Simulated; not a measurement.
# Ga3BSb2: what a guessed cell relaxes into, part 2 of 3

Aim: relax a trial structure of Ga3BSb2 and see where it ends.

DFT PBE, scalar-relativistic, plane waves, PAW. Earlier steps stand in the parts before.

## (3) Rough relaxation on the coarse mesh

File input.yaml:

```yaml
crystal:
  lattice:
    - [3.38620066, 0.0, 0.0]
    - [0.0, 3.38620066, 0.0]
    - [0.0, 0.0, 10.12375201]
  atoms:
    - { symbol: Ga, position: [0.5, 0.5, 0.183745] }
    - { symbol: Ga, position: [0.5, 0.5, 0.5] }
    - { symbol: Ga, position: [0.5, 0.5, 0.816255] }
    - { symbol: B, position: [0.0, 0.0, 0.0] }
    - { symbol: Sb, position: [0.0, 0.0, 0.33426499] }
    - { symbol: Sb, position: [0.0, 0.0, 0.66573501] }
basis:
  ecutwfc: 420
kpoints:
  mp_grid: { grid: [6, 6, 2] }
hamiltonian:
  xc: pbe
scf:
  occupations: { method: gaussian, width: 0.1 }
  lower_state_search: "off"
output:
  forces: true
  stress: true
  eigenvalues: true
relax:
  adjacent_minimum: "off"
  f_tol: 0.04
  max_steps: 70
  cell: { stress_tol: 0.4 }
```

Command:

```bash
$ dft run input.yaml --threads 1 --pin off --max-ram 2560MiB --backend cpu --events-out ev --progress --plain --runs-dir out
```

Standard output:

```text
Warning: RAYON_NUM_THREADS=1 ignored (pool sized by the plan → 1); use --threads N
Engine: dft, x86_64-unknown-linux-gnu
[... 5 set-up lines as earlier in the session ...]
  parameter kappa = 0.804
  parameter beta = 0.06672455060314922
  exchange = pbe_x(kappa = kappa, mu = beta*pi^2/3)
  correlation = pbe_c(beta = beta)
Crystal: 6 atoms, lattice volume = 116.083 Å³
Basis set: ecut = 420 eV, 2277 PW (Γ), exchange–correlation on 48×48×144 points (8 copies of the dense FFT grid, shifted against one another)
Bands: 44, of which v1, the nominal top of the filled ones, is band 36 counted from 1 (35 counted from 0)
[... 1 set-up line as earlier in the session ...]
Space group: P4/mmm (ITA 123), of the structure as read, at distance tolerance 4.9e-5 Å
k-points: 20 of 72
Non-local potential: Ga, projectors of the file, l = 0: 2, l = 1: 2, l = 2: 3, l = 3: 1
Non-local potential: B, projectors of the file, l = 0: 2, l = 1: 2, l = 2: 1
Non-local potential: Sb, projectors of the file, l = 0: 2, l = 1: 2, l = 2: 2, l = 3: 2
PAW form: soft (Blöchl's): semilocal exchange-correlation on the pseudo side does not see the compensation charge
PAW one-centre angular grid: Ga, 590 points (default); XC on 64 Gauss nodes
PAW one-centre angular grid: B, 110 points (default); XC on 64 Gauss nodes
PAW one-centre angular grid: Sb, 590 points (default); XC on 64 Gauss nodes
Initial density: superposition of atomic densities (neutral atoms: chi_scale 0, normalization atom), corrected by the library's trained network
Initial wavefunctions: pseudopotential atomic-orbital guess
Functional: x = pbe(κ = 0.804, μ = 0.2195149727645171), c = pbe(β = 0.06672455060314922)
SCF iter   1: F=—  HF=-24468.705981 eV  |F-HF|=—  |Δ(HF+E_count)|=         —  Δρ=3.90e-3  dr2=8.36e-2  ethr=1.77e-3  ⟨swp⟩=7.0  Hψ=3457  notcnv=0  defer=1
preconditioner: auto → Resta (q_TF=auto, 2.520 Å⁻¹)  ε∞=4.4  [insulator: Δε(μ)=0.124 eV  Ē_g=13.443 eV  σ=0.100 eV  W_gap=0.61  n_scr=28 (ndim 8)  ℏωp=24.9 eV  f_vac=0.000  D(μ)=3.10/eV (n_scr^D=18)  ε∞_Penn≈4.4]
SCF iter   2: F=—  HF=-24468.693299 eV  |F-HF|=—  |Δ(HF+E_count)|=   1.27e-2  Δρ=2.14e-3  dr2=2.69e-2  ethr=1.16e-4  ⟨swp⟩=1.1  Hψ=1047  notcnv=0  defer=16
SCF iter   3: F=—  HF=-24468.690740 eV  |F-HF|=—  |Δ(HF+E_count)|=   2.56e-3  Δρ=1.18e-3  dr2=2.81e-3  ethr=3.74e-5  ⟨swp⟩=1.8  Hψ=871  notcnv=0  defer=16
SCF iter   4: F=—  HF=-24468.690109 eV  |F-HF|=—  |Δ(HF+E_count)|=   6.32e-4  Δρ=2.36e-4  dr2=8.63e-5  ethr=3.90e-6  ⟨swp⟩=2.0  Hψ=1029  notcnv=0  defer=16
SCF iter   5: F=—  HF=-24468.690066 eV  |F-HF|=—  |Δ(HF+E_count)|=   4.30e-5  Δρ=1.08e-4  dr2=8.01e-6  ethr=1.20e-7  ⟨swp⟩=2.0  Hψ=1356  notcnv=0  defer=16
SCF iter   6: F=—  HF=-24468.690067 eV  |F-HF|=—  |Δ(HF+E_count)|=   1.45e-6  Δρ=4.09e-5  dr2=1.52e-6  ethr=1.11e-8  ⟨swp⟩=2.0  Hψ=1546  notcnv=0  defer=16
SCF iter   7: F=—  HF=-24468.690067 eV  |F-HF|=—  |Δ(HF+E_count)|=   3.60e-8  Δρ=1.26e-5  dr2=1.63e-7  ethr=2.11e-9  ⟨swp⟩=2.0  Hψ=1355  notcnv=0  defer=16
SCF iter   8: F=-24468.690067 eV  HF=-24468.690067 eV  |F-HF|=9.93e-10  |Δ(HF+E_count)|=   6.01e-8  Δρ=2.08e-6  dr2=4.34e-9  ethr=1.39e-10  ⟨swp⟩=8.2  Hψ=3437  notcnv=0
the search or the solves at the SCF's close seem to have found levels that the self-consistency loop had missed (the run counts 1). By its estimate they hold under 1e-12 electrons; where the run keeps them, the occupations were computed again with them
SCF 1 converged in 8 iterations: F = -24468.690067 eV  dr2 = 4.34e-9
relax step   1: F+E_penalty+E_count = -24468.69006735 eV  Δ(F+E_penalty+E_count) = +0.000e0 eV  max|allowed force component| = 1.863e0 eV/Å  Δτ_max = 0.0000 Å  P = +7.892 GPa  Ω = 116.083 Å³  (8 SCF iters, dr2 threshold 1.00e-7 eV, accepted)
Crystal: 6 atoms, lattice volume = 123.256 Å³
Basis set: ecut = 420 eV, 2391 PW (Γ), exchange–correlation on 48×48×144 points (8 copies of the dense FFT grid, shifted against one another)
Initial density: handed on by an earlier stage of this run
Initial wavefunctions: those handed on with the density
iter 1 solved again at ethr=7.32e-4 eV; its pass at ethr=3.10e-3 eV (dr2=5.27e-1 eV) is discarded
SCF iter   1: F=—  HF=-24469.586834 eV  |F-HF|=—  |Δ(HF+E_count)|=         —  Δρ=1.11e-2  dr2=5.26e-1  ethr=7.32e-4  ⟨swp⟩=1.1  Hψ=4266  notcnv=0
preconditioner: auto → Kerker (q_TF=auto, 2.494 Å⁻¹)  [metal: Δε(μ)=0.076 eV  Ē_g=13.275 eV  σ=0.100 eV  W_gap=0.41  n_scr=28 (ndim 8)  ℏωp=24.1 eV  f_vac=0.000  D(μ)=3.50/eV (n_scr^D=26)]
SCF iter   2: F=—  HF=-24469.548815 eV  |F-HF|=—  |Δ(HF+E_count)|=   3.80e-2  Δρ=5.26e-3  dr2=1.31e-1  ethr=7.31e-4  ⟨swp⟩=2.0  Hψ=1015  notcnv=0
SCF iter   3: F=—  HF=-24469.539722 eV  |F-HF|=—  |Δ(HF+E_count)|=   9.09e-3  Δρ=1.51e-3  dr2=1.20e-2  ethr=1.82e-4  ⟨swp⟩=2.2  Hψ=1045  notcnv=0  defer=2
SCF iter   4: F=—  HF=-24469.537857 eV  |F-HF|=—  |Δ(HF+E_count)|=   1.87e-3  Δρ=9.01e-4  dr2=3.15e-3  ethr=1.66e-5  ⟨swp⟩=2.0  Hψ=1182  notcnv=0  defer=2
SCF iter   5: F=—  HF=-24469.537363 eV  |F-HF|=—  |Δ(HF+E_count)|=   4.94e-4  Δρ=3.70e-4  dr2=1.82e-4  ethr=4.37e-6  ⟨swp⟩=2.0  Hψ=1230  notcnv=0  defer=2
SCF iter   6: F=—  HF=-24469.537314 eV  |F-HF|=—  |Δ(HF+E_count)|=   4.91e-5  Δρ=1.07e-4  dr2=3.32e-5  ethr=2.53e-7  ⟨swp⟩=2.0  Hψ=1388  notcnv=0  defer=2
SCF iter   7: F=—  HF=-24469.537319 eV  |F-HF|=—  |Δ(HF+E_count)|=   4.84e-6  Δρ=8.13e-5  dr2=6.49e-6  ethr=4.61e-8  ⟨swp⟩=2.0  Hψ=1376  notcnv=0  defer=2
SCF iter   8: F=-24469.537314 eV  HF=-24469.537314 eV  |F-HF|=6.73e-8  |Δ(HF+E_count)|=   5.34e-6  Δρ=1.88e-5  dr2=5.04e-7  ethr=8.33e-10  ⟨swp⟩=6.2  Hψ=4426  notcnv=0
SCF 2 converged in 8 iterations: F = -24469.537314 eV  dr2 = 5.04e-7
relax step   2: F+E_penalty+E_count = -24469.53731350 eV  Δ(F+E_penalty+E_count) = -8.472e-1 eV  max|allowed force component| = 1.331e0 eV/Å  Δτ_max = 0.1949 Å  P = +1.151 GPa  Ω = 123.256 Å³  energy of the carried Pulay correction = -2.453e-3 eV  (8 SCF iters, dr2 threshold 6.00e-7 eV, accepted)
Crystal: 6 atoms, lattice volume = 122.617 Å³
Basis set: ecut = 420 eV, 2375 PW (Γ), exchange–correlation on 48×48×144 points (8 copies of the dense FFT grid, shifted against one another)
iter 1 solved again at ethr=6.08e-4 eV; its pass at ethr=3.10e-3 eV (dr2=4.38e-1 eV) is discarded
SCF iter   1: F=—  HF=-24470.069714 eV  |F-HF|=—  |Δ(HF+E_count)|=         —  Δρ=1.08e-2  dr2=4.45e-1  ethr=6.08e-4  ⟨swp⟩=1.0  Hψ=3879  notcnv=0
preconditioner: auto → Kerker (q_TF=auto, 2.497 Å⁻¹)  [metal: Δε(μ)=0.042 eV  Ē_g=13.270 eV  σ=0.100 eV  W_gap=0.23  n_scr=28 (ndim 8)  ℏωp=24.2 eV  f_vac=0.000  D(μ)=3.61/eV (n_scr^D=26)]
SCF iter   2: F=—  HF=-24470.035613 eV  |F-HF|=—  |Δ(HF+E_count)|=   3.41e-2  Δρ=5.07e-3  dr2=9.55e-2  ethr=6.08e-4  ⟨swp⟩=2.1  Hψ=1004  notcnv=0
SCF iter   3: F=—  HF=-24470.028321 eV  |F-HF|=—  |Δ(HF+E_count)|=   7.29e-3  Δρ=1.30e-3  dr2=9.73e-3  ethr=1.33e-4  ⟨swp⟩=2.1  Hψ=997  notcnv=0
SCF iter   4: F=—  HF=-24470.027435 eV  |F-HF|=—  |Δ(HF+E_count)|=   8.86e-4  Δρ=7.27e-4  dr2=2.20e-3  ethr=1.35e-5  ⟨swp⟩=2.0  Hψ=1172  notcnv=0
SCF iter   5: F=—  HF=-24470.027053 eV  |F-HF|=—  |Δ(HF+E_count)|=   3.82e-4  Δρ=3.63e-4  dr2=1.85e-4  ethr=3.06e-6  ⟨swp⟩=2.0  Hψ=1246  notcnv=0
SCF iter   6: F=—  HF=-24470.027007 eV  |F-HF|=—  |Δ(HF+E_count)|=   4.53e-5  Δρ=7.81e-5  dr2=3.15e-5  ethr=2.57e-7  ⟨swp⟩=2.0  Hψ=1284  notcnv=0
SCF iter   7: F=—  HF=-24470.027008 eV  |F-HF|=—  |Δ(HF+E_count)|=   3.07e-7  Δρ=2.61e-5  dr2=7.18e-7  ethr=4.37e-8  ⟨swp⟩=2.2  Hψ=1361  notcnv=0
SCF iter   8: F=-24470.027007 eV  HF=-24470.027007 eV  |F-HF|=6.18e-7  |Δ(HF+E_count)|=   2.25e-7  Δρ=1.60e-5  dr2=2.43e-7  ethr=8.33e-10  ⟨swp⟩=7.7  Hψ=3956  notcnv=0
SCF 3 converged in 8 iterations: F = -24470.027007 eV  dr2 = 2.43e-7
relax step   3: F+E_penalty+E_count = -24470.02700674 eV  Δ(F+E_penalty+E_count) = -4.897e-1 eV  max|allowed force component| = 9.623e-1 eV/Å  Δτ_max = 0.1950 Å  P = -0.489 GPa  Ω = 122.617 Å³  energy of the carried Pulay correction = -2.241e-3 eV  (8 SCF iters, dr2 threshold 6.00e-7 eV, accepted)
[... from here on, the SCF cycles and remarks between the steps are left out ...]
relax step   4: F+E_penalty+E_count = -24470.26246641 eV  Δ(F+E_penalty+E_count) = -2.355e-1 eV  max|allowed force component| = 6.921e-1 eV/Å  Δτ_max = 0.1181 Å  P = -1.493 GPa  Ω = 123.494 Å³  energy of the carried Pulay correction = -2.532e-3 eV  (7 SCF iters, dr2 threshold 6.00e-7 eV, accepted)
relax step   5: F+E_penalty+E_count = -24470.36033203 eV  Δ(F+E_penalty+E_count) = -9.787e-2 eV  max|allowed force component| = 7.950e-1 eV/Å  Δτ_max = 0.1995 Å  P = +0.273 GPa  Ω = 119.261 Å³  energy of the carried Pulay correction = -1.106e-3 eV  (9 SCF iters, dr2 threshold 6.00e-7 eV, accepted)
relax step   6: F+E_penalty+E_count = -24470.52942878 eV  Δ(F+E_penalty+E_count) = -1.691e-1 eV  max|allowed force component| = 2.064e-1 eV/Å  Δτ_max = 0.0441 Å  P = -0.819 GPa  Ω = 121.790 Å³  energy of the carried Pulay correction = -1.964e-3 eV  (7 SCF iters, dr2 threshold 6.00e-7 eV, accepted)
relax step   7: F+E_penalty+E_count = -24470.61383709 eV  Δ(F+E_penalty+E_count) = -8.441e-2 eV  max|allowed force component| = 2.095e-1 eV/Å  Δτ_max = 0.0407 Å  P = -0.620 GPa  Ω = 121.248 Å³  energy of the carried Pulay correction = -1.782e-3 eV  (7 SCF iters, dr2 threshold 6.00e-7 eV, accepted)
relax step   8: F+E_penalty+E_count = -24470.64649142 eV  Δ(F+E_penalty+E_count) = -3.265e-2 eV  max|allowed force component| = 9.426e-2 eV/Å  Δτ_max = 0.0536 Å  P = +0.618 GPa  Ω = 118.532 Å³  energy of the carried Pulay correction = -8.546e-4 eV  (9 SCF iters, dr2 threshold 6.00e-7 eV, accepted)
relax step   9: F+E_penalty+E_count = -24470.65246736 eV  Δ(F+E_penalty+E_count) = -5.976e-3 eV  max|allowed force component| = 1.115e-1 eV/Å  Δτ_max = 0.0310 Å  P = +0.056 GPa  Ω = 119.036 Å³  energy of the carried Pulay correction = -1.028e-3 eV  (8 SCF iters, dr2 threshold 6.00e-7 eV, accepted)
relax step  10: F+E_penalty+E_count = -24470.65721451 eV  Δ(F+E_penalty+E_count) = -4.747e-3 eV  max|allowed force component| = 4.535e-2 eV/Å  Δτ_max = 0.0288 Å  P = -0.104 GPa  Ω = 119.428 Å³  energy of the carried Pulay correction = -1.163e-3 eV  (7 SCF iters, dr2 threshold 6.00e-7 eV, accepted)
relax step  11: F+E_penalty+E_count = -24470.65849313 eV  Δ(F+E_penalty+E_count) = -1.279e-3 eV  max|allowed force component| = 1.436e-2 eV/Å  Δτ_max = 0.0085 Å  P = +0.040 GPa  Ω = 119.101 Å³  energy of the carried Pulay correction = -1.051e-3 eV  (7 SCF iters, dr2 threshold 1.29e-7 eV, accepted)
relax step  12: F+E_penalty+E_count = -24470.69727634 eV  Δ(F+E_penalty+E_count) = -3.878e-2 eV  max|allowed force component| = 2.599e-2 eV/Å  Δτ_max = 0.0000 Å  P = +0.581 GPa  Ω = 119.101 Å³  stress off target by 1.54e0 GPa  SCF on the basis re-selected at this cell (its energy is not comparable with the rows above)  (8 SCF iters)
relax step  13: F+E_penalty+E_count = -24470.71108574 eV  Δ(F+E_penalty+E_count) = -1.381e-2 eV  max|allowed force component| = 2.987e-2 eV/Å  Δτ_max = 0.0172 Å  P = +0.292 GPa  Ω = 120.017 Å³  energy of the carried Pulay correction = -3.102e-4 eV  (6 SCF iters, dr2 threshold 6.00e-7 eV, accepted)
relax step  14: F+E_penalty+E_count = -24470.73516876 eV  Δ(F+E_penalty+E_count) = -2.408e-2 eV  max|allowed force component| = 7.420e-2 eV/Å  Δτ_max = 0.0261 Å  P = +0.372 GPa  Ω = 120.922 Å³  energy of the carried Pulay correction = -6.138e-4 eV  (8 SCF iters, dr2 threshold 6.00e-7 eV, accepted)
relax step  15: F+E_penalty+E_count = -24470.78596038 eV  Δ(F+E_penalty+E_count) = -5.079e-2 eV  max|allowed force component| = 7.268e-2 eV/Å  Δτ_max = 0.0514 Å  P = +0.732 GPa  Ω = 121.322 Å³  energy of the carried Pulay correction = -7.308e-4 eV  (7 SCF iters, dr2 threshold 6.00e-7 eV, accepted)
relax step  16: F+E_penalty+E_count = -24470.79150024 eV  Δ(F+E_penalty+E_count) = -5.540e-3 eV  max|allowed force component| = 1.716e-1 eV/Å  Δτ_max = 0.0304 Å  P = +1.160 GPa  Ω = 121.904 Å³  energy of the carried Pulay correction = -9.208e-4 eV  (8 SCF iters, dr2 threshold 6.00e-7 eV, accepted)
relax step  17: F+E_penalty+E_count = -24470.81109923 eV  Δ(F+E_penalty+E_count) = -1.960e-2 eV  max|allowed force component| = 2.098e-2 eV/Å  Δτ_max = 0.0038 Å  P = -0.561 GPa  Ω = 125.071 Å³  energy of the carried Pulay correction = -2.258e-3 eV  (7 SCF iters, dr2 threshold 6.00e-7 eV, accepted)
relax step  18: F+E_penalty+E_count = -24470.81406451 eV  Δ(F+E_penalty+E_count) = -2.965e-3 eV  max|allowed force component| = 2.144e-2 eV/Å  Δτ_max = 0.0057 Å  P = +0.048 GPa  Ω = 123.876 Å³  energy of the carried Pulay correction = -1.735e-3 eV  (6 SCF iters, dr2 threshold 6.00e-7 eV, accepted)
Basis set: ecut = 420 eV, 2389 PW (Γ), exchange–correlation on 48×48×192 points (8 copies of the dense FFT grid, shifted against one another)
iter 1 solved again at ethr=4.71e-7 eV; its pass at ethr=3.10e-3 eV (dr2=3.39e-4 eV) is discarded
SCF iter   1: F=—  HF=-24470.811686 eV  |F-HF|=—  |Δ(HF+E_count)|=         —  Δρ=1.35e-3  dr2=6.58e-5  ethr=4.71e-7  ⟨swp⟩=3.1  Hψ=5561  notcnv=0
preconditioner: auto → Kerker (q_TF=auto, 2.492 Å⁻¹)  [metal: Δε(μ)=0.034 eV  Ē_g=13.377 eV  σ=0.100 eV  W_gap=0.19  n_scr=30 (ndim 8)  ℏωp=24.1 eV  f_vac=0.000  D(μ)=4.24/eV (n_scr^D=30)]
SCF iter   2: F=—  HF=-24470.819334 eV  |F-HF|=—  |Δ(HF+E_count)|=   7.65e-3  Δρ=6.92e-4  dr2=1.89e-5  ethr=9.14e-8  ⟨swp⟩=2.0  Hψ=1393  notcnv=0
SCF iter   3: F=—  HF=-24470.821821 eV  |F-HF|=—  |Δ(HF+E_count)|=   2.49e-3  Δρ=1.10e-4  dr2=6.59e-7  ethr=2.62e-8  ⟨swp⟩=2.0  Hψ=1398  notcnv=0
SCF iter   4: F=—  HF=-24470.821882 eV  |F-HF|=—  |Δ(HF+E_count)|=   6.06e-5  Δρ=1.00e-5  dr2=8.06e-8  ethr=9.16e-10  ⟨swp⟩=2.0  Hψ=1400  notcnv=0
SCF iter   5: F=—  HF=-24470.821882 eV  |F-HF|=—  |Δ(HF+E_count)|=   9.11e-8  Δρ=3.31e-6  dr2=1.16e-8  ethr=1.12e-10  ⟨swp⟩=2.0  Hψ=1393  notcnv=0
SCF iter   6: F=-24470.821882 eV  HF=-24470.821882 eV  |F-HF|=5.49e-10  |Δ(HF+E_count)|=   2.25e-8  Δρ=1.03e-6  dr2=9.38e-10  ethr=5.33e-12  ⟨swp⟩=5.0  Hψ=3111  notcnv=0
SCF 19 converged in 6 iterations: F = -24470.821882 eV  dr2 = 9.38e-10
relax step  19: F+E_penalty+E_count = -24470.82188216 eV  Δ(F+E_penalty+E_count) = -7.818e-3 eV  max|allowed force component| = 1.808e-2 eV/Å  Δτ_max = 0.0000 Å  P = +0.152 GPa  Ω = 123.876 Å³  stress off target by 3.72e-1 GPa  SCF on the basis re-selected at this cell (its energy is not comparable with the rows above)  (6 SCF iters)
basis re-selected at this cell: Δ(F+E_penalty+E_count) = -7.818e-3 eV, ΔP = +0.104 GPa vs the last step (what re-selecting the basis moved, of the pressure what is left beyond the Pulay correction that the steps carried, after the strain that the cell walked since its last selection, with what the two solves' SCF thresholds leave and, on support functions, any second-order correction that the steps lacked; it is no measure of the basis error at this ecutwfc). The dense FFT grid was sized anew with the basis: this SCF ran on 24×24×96 points, the steps before it on 24×24×81, so part of this shift can come from that change (see relax.cell in the input reference). This SCF's stress stands 3.72e-1 GPa from its target on what of the cell is left free (relax.cell.stress_tol is 4.00e-1 GPa) and its largest allowed force component is 1.81e-2 eV/Å (relax.f_tol is 4.00e-2 eV/Å): within both
SCF converged after 6 iterations
Free energy (F): -24470.821882 eV
Harris-Foulkes:  -24470.821882 eV  (|F-HF|=5.49e-10)
Internal energy: -24470.800690 eV  (E = F + TS)
E sigma→0 (E₀):  -24470.811286 eV
Entropy (-TS):   -0.021192 eV (-3.532 meV/atom)
Fermi energy:    9.906944 eV
--- Per-component energies (eV) ---
  E_band       = -421.602533
  E_kinetic    = 796.627984
  E_local      = -8615.702686  (includes V_loc(G=0)·N_el)
  E_nonlocal   = 2004.430060
  E_hartree    = 4000.540672
  E_xc         = -514.543871
  E_vxc        = -401.489979  (∫ρ·V_xc dr)
  E_paw        = -15184.697739  (= ΣΔE_a)
  E_vpaw       = -2206.548812  (= ΣTr[D̂ρ^β])
  E_aug_tail   = -0.000332  (compensation charges beyond the density's cutoff)
  E_ewald      = -6957.454777
  E_smearing   = -0.021192  (= −TS)
  E_closure    = 0.000000  (closes the sum)
  Σ components = -24470.821882   (vs F -24470.821882, Δ=0.00e0)
--- Forces (eV/Å), atoms counted from 1 ---
  atom   1  Ga     0.00000000     0.00000000     0.01808465
  atom   2  Ga     0.00000000     0.00000000     0.00000000
  atom   3  Ga     0.00000000     0.00000000    -0.01808465
  atom   4  B      0.00000000    -0.00000000     0.00000000
  atom   5  Sb     0.00000000     0.00000000     0.00240769
  atom   6  Sb     0.00000000     0.00000000    -0.00240769
  max |Σ_I F_I| component: 1.58e-29 eV/Å
--- Stress (GPa, compression-positive) ---
        0.041532       0.000000       0.000000
        0.000000       0.041532       0.000000
        0.000000       0.000000       0.371563
  P = ⅓ Tr σ = 0.1515 GPa (1.515 kbar)
--- Band table (eV; the first three rows and the last of 20) ---
  k-point 0: bands = ["-19.5517", "-19.5517", "-19.3925", "-19.3924", "-19.3239", "-19.3239", "-19.3097", "-19.3097", "-19.3096", "-19.3096", "-5.1180", "-5.0466", "-4.9427", "-4.9348", "-4.9348", "-4.8891", "-4.8853", "-4.8575", "-4.7625", "-4.7625", "-4.7287", "-4.6512", "-4.6490", "-4.6490", "-4.6385", "-2.4450", "-2.1782", "-1.4926", "1.9492", "2.2256", "6.1733", "6.1963", "11.0155", "11.3563", "11.3563", "11.6161", "13.9433", "13.9433", "14.1089", "14.1089", "14.8700", "15.3812", "17.3955", "17.5785"]
  k-point 1: bands = ["-19.5517", "-19.5517", "-19.3925", "-19.3924", "-19.3239", "-19.3239", "-19.3097", "-19.3097", "-19.3097", "-19.3097", "-5.1180", "-5.0465", "-4.9427", "-4.9348", "-4.9348", "-4.8891", "-4.8853", "-4.8575", "-4.7625", "-4.7625", "-4.7287", "-4.6512", "-4.6490", "-4.6490", "-4.6385", "-2.3520", "-2.3155", "-1.4219", "1.4930", "2.9812", "4.7691", "8.3144", "8.8892", "11.3566", "11.3566", "13.4467", "13.8846", "13.8846", "14.1651", "14.1819", "14.1819", "15.4060", "17.3128", "17.3128"]
  k-point 2: bands = ["-19.5175", "-19.5175", "-19.3737", "-19.3736", "-19.3384", "-19.3384", "-19.3264", "-19.3264", "-19.3083", "-19.3083", "-5.0911", "-5.0227", "-4.9596", "-4.9329", "-4.9319", "-4.9048", "-4.8515", "-4.8288", "-4.8030", "-4.7585", "-4.7001", "-4.6712", "-4.6687", "-4.6554", "-4.6473", "-1.9951", "-1.7250", "-1.0437", "2.3904", "2.6672", "6.5572", "6.6519", "8.7292", "10.3536", "10.4790", "11.3027", "11.7175", "12.0716", "13.6081", "14.1365", "14.3990", "14.5633", "15.9537", "16.6707"]
  k-point 19: bands = ["-19.4547", "-19.4547", "-19.3685", "-19.3685", "-19.3684", "-19.3684", "-19.2764", "-19.2763", "-19.2371", "-19.2371", "-5.0517", "-5.0076", "-5.0076", "-4.9288", "-4.8839", "-4.8749", "-4.8749", "-4.8496", "-4.8297", "-4.8214", "-4.7110", "-4.7110", "-4.5713", "-4.5693", "-4.5611", "3.9961", "4.0268", "5.9495", "5.9495", "6.0612", "6.2862", "6.4715", "6.4715", "6.9087", "6.9087", "7.8673", "9.0946", "10.0696", "10.0696", "10.0714", "10.9885", "11.1719", "11.1719", "11.2497"]
--- Relaxed structure (17 steps of the walk, 17 accepted, 2 SCFs on fresh bases) ---
  F+E_penalty+E_count = -24470.82188216 eV   max|allowed force component| = 1.808e-2 eV/Å   (the final SCF, on the basis selected at the relaxed cell)
  cell:  # Å, volume = 123.8757 Å³
    - [3.024434978862999, 6.684478856351351e-35, 0.0]
    - [6.684478856351351e-35, 3.024434978862999, 0.0]
    - [0.0, 0.0, 13.542465106260325]
  atoms:
    - { symbol: Ga, position: [0.5, 0.5, 0.09825721063617869] }
    - { symbol: Ga, position: [0.5, 0.5, 0.5] }
    - { symbol: Ga, position: [0.5, 0.5, 0.9017427893638214] }
    - { symbol: B, position: [5.79496639449793e-35, 5.15807551919209e-35, 7.139659758651768e-20] }
    - { symbol: Sb, position: [-1.3511713976691985e-34, 2.747517613237997e-35, 0.3016496360014245] }
    - { symbol: Sb, position: [-1.3067371505548372e-34, -1.3626502448404083e-35, 0.6983503639985756] }
```

It took 56 s on 1 thread of AMD EPYC 9R45 (Zen 5), shared host; peak memory 0.48 GiB.

The steps of the relaxation:

```
step  energy from step 1 (eV/cell)  largest force component (eV/Å)  pressure (GPa)  volume (Å³)
   1                        0.0000                          1.8630            7.89       116.08
   2                       -0.8472                          1.3313            1.15       123.26
   3                       -1.3369                          0.9623           -0.49       122.62
   4                       -1.5724                          0.6921           -1.49       123.49
   5                       -1.6703                          0.7950            0.27       119.26
   6                       -1.8394                          0.2064           -0.82       121.79
   7                       -1.9238                          0.2095           -0.62       121.25
   8                       -1.9564                          0.0943            0.62       118.53
   9                       -1.9624                          0.1115            0.06       119.04
  10                       -1.9671                          0.0454           -0.10       119.43
  11                       -1.9684                          0.0144            0.04       119.10
  12                       -2.0072                          0.0260            0.58       119.10
  13                       -2.0210                          0.0299            0.29       120.02
  14                       -2.0451                          0.0742            0.37       120.92
  15                       -2.0959                          0.0727            0.73       121.32
  16                       -2.1014                          0.1716            1.16       121.90
  17                       -2.1210                          0.0210           -0.56       125.07
  18                       -2.1240                          0.0214            0.05       123.88
  19                       -2.1318                          0.0181            0.15       123.88
```

Step 1 is the start. Steps 12, 19 each repeat the geometry before them on a plane-wave basis chosen anew, so the energy can jump there without any move.

|  | before | after | change |
| --- | --- | --- | --- |
| a (Å) | 3.386 | 3.024 | -10.7 % |
| b (Å) | 3.386 | 3.024 | -10.7 % |
| c (Å) | 10.124 | 13.542 | +33.8 % |
| volume (Å³/atom) | 19.35 | 20.65 | +6.7 % |
| shortest distance (Å) | 2.838 | 2.519 | -11.3 % |
| space group (0.01 Å) | P4/mmm | P4/mmm | same |

The run keeps the 16 symmetry operations of the start, so it could not have lowered the symmetry.

[end of part 2 of 3]
